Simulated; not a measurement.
# Sc2Al: a frozen normal mode

This session takes Sc2Al and sets out to freeze in mode 5 at growing amplitude.

Method: DFT PBEsol, scalar-relativistic, plane waves, PAW.

1 further run of the same task is left out (set aside as unsound or not needed). Runs told in other sessions of the task aren't counted.

## (1) The system as given

The structure is hexagonal, space group P6_3/mmc (No. 194). Conventional cell: a = 4.851 Å, b = 4.851 Å, c = 6.085 Å, α = 90.00°, β = 90.00°, γ = 120.00°. Sc (site symmetry -3m) is surrounded by 8 Sc at 3.04 to 3.19 Å and 6 Al at 3.19 Å. Sc (site symmetry -6m2) has 5 Al at 2.80 to 3.04 Å and 6 Sc at 3.19 Å in its first shell of neighbours. Around Al (site symmetry -6m2) lie 11 Sc at 2.80 to 3.19 Å.

Coordinates:

```
CELL_PARAMETERS angstrom
4.85090 0.00000 0.00000
-2.42545 4.20100 0.00000
0.00000 0.00000 6.08545
ATOMIC_POSITIONS crystal
Sc 0.00000 0.00000 0.00000
Sc 0.00000 0.00000 0.50000
Sc 0.33333 0.66667 0.75000
Sc 0.66667 0.33333 0.25000
Al 0.33333 0.66667 0.25000
Al 0.66667 0.33333 0.75000
```

It goes back to an entry of the Materials Project, which need not be the stable form.

This cell was relaxed beforehand with the same method: volume 20.67 Å³/atom, gap on the mesh none (metal).

## (2) The reference cell

Reference values: F = -9496.7430 eV; pressure 0.01 GPa; largest force 0.000 eV/Å; gap on the mesh none (metal). It was computed beforehand with the settings of the runs below.

## (3) The scan: a frozen normal mode

Mode 5 of the phonon run on this cell, counted from the lowest, is frozen in: each atom moves by x times its row below, so x is the largest displacement.

```
atom      ux      uy     uz
 Sc1   0.000   0.000  0.000
 Sc2   0.000   0.000  0.000
 Sc3  -0.707  -0.707  0.000
 Sc4   0.707   0.707  0.000
 Al5   0.666   0.666  0.000
 Al6  -0.666  -0.666  0.000
```

## (4) At x = -0.120 Å

File input.yaml:

```yaml
crystal:
  lattice:
    - [4.8508989722, 0.0, 0.0]
    - [-2.4254494861, 4.2010017412, 0.0]
    - [0.0, 0.0, 6.0854513202]
  atoms:
    - { symbol: Sc, position: [0.0, 0.0, 0.0] }
    - { symbol: Sc, position: [0.0, 0.0, 0.5] }
    - { symbol: Sc, position: [0.3609246333, 0.6868649001, 0.75] }
    - { symbol: Sc, position: [0.6390753667, 0.3131350999, 0.25] }
    - { symbol: Al, position: [0.3073558098, 0.6476497996, 0.25] }
    - { symbol: Al, position: [0.6926441902, 0.3523502004, 0.75] }
basis:
  ecutwfc: 420
kpoints:
  mp_grid: { grid: [12, 12, 8] }
hamiltonian:
  xc: pbesol
scf:
  occupations: { method: gaussian, width: 0.15 }
output:
  forces: true
  stress: true
  eigenvalues: true
  write_density: true
  write_potential: true
  elf: true
  volumetric_format: npy
```

Run with:

```console
$ dft run input.yaml --threads 2 --pin off --max-ram 5120MiB --backend cpu --events-out ev --progress --plain --runs-dir out
```

What it wrote, shortened:

```text
Warning: RAYON_NUM_THREADS=2 ignored (pool sized by the plan → 2); use --threads N
[...]
Pseudopotentials: kind: paw
Pseudopotential: Sc, paw, valence charge 11, recommended cutoff 420 eV (normal), Sc.paw
Pseudopotential: Al, paw, valence charge 3, recommended cutoff 420 eV (normal), Al.paw
Functional definition: PBEsol
[...]
Crystal: 6 atoms, lattice volume = 124.013 Å³
Basis set: ecut = 420 eV, 2391 PW (Γ), exchange–correlation on 72×72×90 points (8 copies of the dense FFT grid, shifted against one another)
Bands: 31, of which v1, the nominal top of the filled ones, is band 25 counted from 1 (24 counted from 0)
Symmetry: 4 space group operations
Space group: P21/m (ITA 11), of the structure as read, at distance tolerance 5.0e-5 Å
k-points: 370 of 1152
[...]
SCF iter   1: F=—  HF=-9496.676734 eV  |F-HF|=—  |Δ(HF+E_count)|=         —  Δρ=5.03e-3  dr2=3.86e-2  ethr=1.77e-3  ⟨swp⟩=5.7  Hψ=49203  notcnv=0
[...]
SCF iter   6: F=-9496.665338 eV  HF=-9496.665338 eV  |F-HF|=1.50e-8  |Δ(HF+E_count)|=   6.76e-8  Δρ=4.74e-6  dr2=2.37e-8  ethr=2.00e-10  ⟨swp⟩=9.1  Hψ=70244  notcnv=0
[...]
SCF converged after 6 iterations
Free energy (F): -9496.665338 eV
[...]
E sigma→0 (E₀):  -9496.621932 eV
Entropy (-TS):   -0.086812 eV (-14.469 meV/atom)
Fermi energy:    9.345356 eV
[...]
--- Forces (eV/Å), atoms counted from 1 ---
  atom   1  Sc    -0.00000000     0.00000000    -0.00000000
  atom   2  Sc    -0.00000000     0.00000000     0.00000000
  atom   3  Sc    -0.33259508    -0.29426590     0.00000000
  atom   4  Sc     0.33259508     0.29426590     0.00000000
  atom   5  Al     0.14466904     0.16828881     0.00000000
  atom   6  Al    -0.14466904    -0.16828881     0.00000000
[...]
--- Stress (GPa, compression-positive) ---
        0.783171       0.672711       0.000000
        0.672711      -0.381499       0.000000
        0.000000       0.000000       0.235006
  P = ⅓ Tr σ = 0.2122 GPa (2.122 kbar)
--- Band table (eV; the first three rows and the last of 370) ---
[...]
```

Run time: 44 s. Hardware: 2 threads of Intel Xeon Platinum 8259CL at 2.50GHz (Skylake/Cascade Lake), shared host; peak memory 1.2 GiB.

Density in a lattice plane of the grid's cell (edges 4.85 and 4.85 Å, at 0.250 of the third edge), which holds Sc and Al.

Ten even steps from '0' (0.07 e/Å³) to '9' (7.32 e/Å³):
```
000000000000000000000000
000000000000000000000000
000000000000000000000000
000000000000000000000000
000000000000000000000000
000000000000000000000000
000000000000000000000000
000000000000000000000000
000000000000000000000000
000000000000000011110000
000000000000001244321000
000000000000014687631000
000000000000147998631000
000000000001369997410000
000000000001478974200000
000000000001356531000000
000000000001222110000000
000000000000000000000000
000000000000000000000000
000000000000000000000000
```
Columns run along the first of these edges and rows up along the second, over one cell in 24 and 20 even steps from the bottom left corner. Atoms in the plane (fractional): Sc at (0.64, 0.31), Al at (0.31, 0.65).

ELF in the same plane.

Ten even steps from '0' (0.04) to '9' (0.82):
```
124678887665566788764321
346789998777788888764322
568999987666789998765434
789999863224789998765556
889997410002689988765567
889973012002688876544557
788730132004788653222346
687510121026775311000124
577410001357642111221113
577643345775311356653112
578887888753125788885212
689999998631268867885213
799999987312686324884114
899999974225873126862136
888888763136875468731247
777777642137888887311367
555566531125787752113566
333456542112333211245554
122356653211111123565432
112467765432223456765321
```
Columns run along the first of these edges and rows up along the second, over one cell in 24 and 20 even steps from the bottom left corner. Atoms in the plane (fractional): Sc at (0.64, 0.31), Al at (0.31, 0.65).

Both are smooth fields of the valence electrons: close to the nuclei they are not physical.

The highest ELF values outside the cores: 0.82 beside Al, off the lines to its neighbours, 1.2 Å from Al; 0.78 on the Al–Sc line, 1.2 Å from Al.

## (5) x = 0.090 Å

File input.yaml:

```yaml
crystal:
  lattice:
    - [4.8508989722, 0.0, 0.0]
    - [-2.4254494861, 4.2010017412, 0.0]
    - [0.0, 0.0, 6.0854513202]
  atoms:
    - { symbol: Sc, position: [0.0, 0.0, 0.0] }
    - { symbol: Sc, position: [0.0, 0.0, 0.5] }
    - { symbol: Sc, position: [0.3126398584, 0.6515179916, 0.75] }
    - { symbol: Sc, position: [0.6873601416, 0.3484820084, 0.25] }
    - { symbol: Al, position: [0.352816476, 0.680929317, 0.25] }
    - { symbol: Al, position: [0.647183524, 0.319070683, 0.75] }
basis:
  ecutwfc: 420
kpoints:
  mp_grid: { grid: [12, 12, 8] }
hamiltonian:
  xc: pbesol
scf:
  occupations: { method: gaussian, width: 0.15 }
output:
  forces: true
  stress: true
  eigenvalues: true
```

Run with:

```console
$ dft run input.yaml --threads 2 --pin off --max-ram 5120MiB --backend cpu --events-out ev --progress --plain --runs-dir out
```

What it wrote, shortened:

```text
Warning: RAYON_NUM_THREADS=2 ignored (pool sized by the plan → 2); use --threads N
[...]
[... 4 set-up lines as earlier in the session ...]
[...]
Crystal: 6 atoms, lattice volume = 124.013 Å³
Basis set: ecut = 420 eV, 2391 PW (Γ), exchange–correlation on 72×72×90 points (8 copies of the dense FFT grid, shifted against one another)
Bands: 31, of which v1, the nominal top of the filled ones, is band 25 counted from 1 (24 counted from 0)
[... 2 set-up lines as earlier in the session ...]
k-points: 370 of 1152
[...]
SCF iter   1: F=—  HF=-9496.711559 eV  |F-HF|=—  |Δ(HF+E_count)|=         —  Δρ=4.99e-3  dr2=3.80e-2  ethr=1.77e-3  ⟨swp⟩=5.7  Hψ=49144  notcnv=0
[...]
SCF iter   6: F=-9496.700247 eV  HF=-9496.700247 eV  |F-HF|=1.42e-8  |Δ(HF+E_count)|=   7.23e-8  Δρ=4.74e-6  dr2=2.33e-8  ethr=2.00e-10  ⟨swp⟩=5.9  Hψ=42185  notcnv=0
[...]
SCF converged after 6 iterations
Free energy (F): -9496.700247 eV
[...]
E sigma→0 (E₀):  -9496.656860 eV
Entropy (-TS):   -0.086775 eV (-14.462 meV/atom)
Fermi energy:    9.346132 eV
[...]
--- Forces (eV/Å), atoms counted from 1 ---
  atom   1  Sc     0.00000000     0.00000000     0.00000000
  atom   2  Sc     0.00000000     0.00000000     0.00000000
  atom   3  Sc     0.19923809     0.22094270     0.00000000
  atom   4  Sc    -0.19923809    -0.22094270     0.00000000
  atom   5  Al    -0.13892275    -0.12569598     0.00000000
  atom   6  Al     0.13892275     0.12569598     0.00000000
[...]
--- Stress (GPa, compression-positive) ---
       -0.336475      -0.388260       0.000000
       -0.388260       0.542312       0.000000
        0.000000       0.000000       0.180430
  P = ⅓ Tr σ = 0.1288 GPa (1.288 kbar)
--- Band table (eV; the first three rows and the last of 370) ---
[...]
```

Wall time 34 s (2 threads of Intel Xeon Platinum 8259CL at 2.50GHz (Skylake/Cascade Lake), shared host); peak memory 1.2 GiB.

## (6) x = -0.060 Å

File input.yaml:

```yaml
crystal:
  lattice:
    - [4.8508989722, 0.0, 0.0]
    - [-2.4254494861, 4.2010017412, 0.0]
    - [0.0, 0.0, 6.0854513202]
  atoms:
    - { symbol: Sc, position: [0.0, 0.0, 0.0] }
    - { symbol: Sc, position: [0.0, 0.0, 0.5] }
    - { symbol: Sc, position: [0.3471289833, 0.6767657834, 0.75] }
    - { symbol: Sc, position: [0.6528710167, 0.3232342166, 0.25] }
    - { symbol: Al, position: [0.3203445716, 0.6571582331, 0.25] }
    - { symbol: Al, position: [0.6796554284, 0.3428417669, 0.75] }
basis:
  ecutwfc: 420
kpoints:
  mp_grid: { grid: [12, 12, 8] }
hamiltonian:
  xc: pbesol
scf:
  occupations: { method: gaussian, width: 0.15 }
output:
  forces: true
  stress: true
  eigenvalues: true
```

Run with:

```console
$ dft run input.yaml --threads 2 --pin off --max-ram 5120MiB --backend cpu --events-out ev --progress --plain --runs-dir out
```

What it wrote, shortened:

```text
Warning: RAYON_NUM_THREADS=2 ignored (pool sized by the plan → 2); use --threads N
[...]
[... 4 set-up lines as earlier in the session ...]
[...]
Crystal: 6 atoms, lattice volume = 124.013 Å³
Basis set: ecut = 420 eV, 2391 PW (Γ), exchange–correlation on 72×72×90 points (8 copies of the dense FFT grid, shifted against one another)
Bands: 31, of which v1, the nominal top of the filled ones, is band 25 counted from 1 (24 counted from 0)
[... 2 set-up lines as earlier in the session ...]
k-points: 370 of 1152
[...]
SCF iter   1: F=—  HF=-9496.734976 eV  |F-HF|=—  |Δ(HF+E_count)|=         —  Δρ=4.97e-3  dr2=3.77e-2  ethr=1.77e-3  ⟨swp⟩=5.7  Hψ=49147  notcnv=0
[...]
SCF iter   6: F=-9496.723704 eV  HF=-9496.723704 eV  |F-HF|=1.51e-8  |Δ(HF+E_count)|=   7.34e-8  Δρ=4.75e-6  dr2=2.46e-8  ethr=2.00e-10  ⟨swp⟩=6.0  Hψ=42516  notcnv=0
[...]
SCF converged after 6 iterations
Free energy (F): -9496.723704 eV
[...]
E sigma→0 (E₀):  -9496.680240 eV
Entropy (-TS):   -0.086928 eV (-14.488 meV/atom)
Fermi energy:    9.346569 eV
[...]
--- Forces (eV/Å), atoms counted from 1 ---
  atom   1  Sc     0.00000000     0.00000000    -0.00000000
  atom   2  Sc     0.00000000     0.00000000     0.00000000
  atom   3  Sc    -0.15696209    -0.14725566     0.00000000
  atom   4  Sc     0.15696209     0.14725566     0.00000000
  atom   5  Al     0.07758914     0.08344122     0.00000000
  atom   6  Al    -0.07758914    -0.08344122     0.00000000
[...]
--- Stress (GPa, compression-positive) ---
        0.317770       0.317485       0.000000
        0.317485      -0.271456       0.000000
        0.000000       0.000000       0.145055
  P = ⅓ Tr σ = 0.0638 GPa (0.638 kbar)
--- Band table (eV; the first three rows and the last of 370) ---
[...]
```

It took 35 s on 2 threads of Intel Xeon Platinum 8259CL at 2.50GHz (Skylake/Cascade Lake), shared host; peak memory 1.2 GiB.

## (7) x = 0.030 Å

File input.yaml:

```yaml
crystal:
  lattice:
    - [4.8508989722, 0.0, 0.0]
    - [-2.4254494861, 4.2010017412, 0.0]
    - [0.0, 0.0, 6.0854513202]
  atoms:
    - { symbol: Sc, position: [0.0, 0.0, 0.0] }
    - { symbol: Sc, position: [0.0, 0.0, 0.5] }
    - { symbol: Sc, position: [0.3264355083, 0.6616171083, 0.75] }
    - { symbol: Sc, position: [0.6735644917, 0.3383828917, 0.25] }
    - { symbol: Al, position: [0.3398277142, 0.6714208834, 0.25] }
    - { symbol: Al, position: [0.6601722858, 0.3285791166, 0.75] }
basis:
  ecutwfc: 420
kpoints:
  mp_grid: { grid: [12, 12, 8] }
hamiltonian:
  xc: pbesol
scf:
  occupations: { method: gaussian, width: 0.15 }
output:
  forces: true
  stress: true
  eigenvalues: true
```

Run with:

```console
$ dft run input.yaml --threads 2 --pin off --max-ram 5120MiB --backend cpu --events-out ev --progress --plain --runs-dir out
```

What it wrote, shortened:

```text
Warning: RAYON_NUM_THREADS=2 ignored (pool sized by the plan → 2); use --threads N
[...]
[... 4 set-up lines as earlier in the session ...]
[...]
Crystal: 6 atoms, lattice volume = 124.013 Å³
Basis set: ecut = 420 eV, 2391 PW (Γ), exchange–correlation on 72×72×90 points (8 copies of the dense FFT grid, shifted against one another)
Bands: 31, of which v1, the nominal top of the filled ones, is band 25 counted from 1 (24 counted from 0)
[... 2 set-up lines as earlier in the session ...]
k-points: 370 of 1152
[...]
SCF iter   1: F=—  HF=-9496.749434 eV  |F-HF|=—  |Δ(HF+E_count)|=         —  Δρ=4.96e-3  dr2=3.75e-2  ethr=1.77e-3  ⟨swp⟩=5.7  Hψ=49124  notcnv=0
[...]
SCF iter   6: F=-9496.738205 eV  HF=-9496.738205 eV  |F-HF|=1.50e-8  |Δ(HF+E_count)|=   7.77e-8  Δρ=4.78e-6  dr2=2.51e-8  ethr=2.00e-10  ⟨swp⟩=6.0  Hψ=42658  notcnv=0
[...]
SCF converged after 6 iterations
Free energy (F): -9496.738205 eV
[...]
E sigma→0 (E₀):  -9496.694716 eV
Entropy (-TS):   -0.086977 eV (-14.496 meV/atom)
Fermi energy:    9.346853 eV
[...]
--- Forces (eV/Å), atoms counted from 1 ---
  atom   1  Sc     0.00000000     0.00000000    -0.00000000
  atom   2  Sc     0.00000000     0.00000000     0.00000000
  atom   3  Sc     0.07120721     0.07364062     0.00000000
  atom   4  Sc    -0.07120721    -0.07364062     0.00000000
  atom   5  Al    -0.04309028    -0.04162976     0.00000000
  atom   6  Al     0.04309028     0.04162976     0.00000000
[...]
--- Stress (GPa, compression-positive) ---
       -0.169690      -0.142001       0.000000
       -0.142001       0.125774       0.000000
        0.000000       0.000000       0.122826
  P = ⅓ Tr σ = 0.0263 GPa (0.263 kbar)
--- Band table (eV; the first three rows and the last of 370) ---
[...]
```

Run time: 35 s. Hardware: 2 threads of Intel Xeon Platinum 8259CL at 2.50GHz (Skylake/Cascade Lake), shared host; peak memory 1.2 GiB.

(Continued in part 2 of 2.)
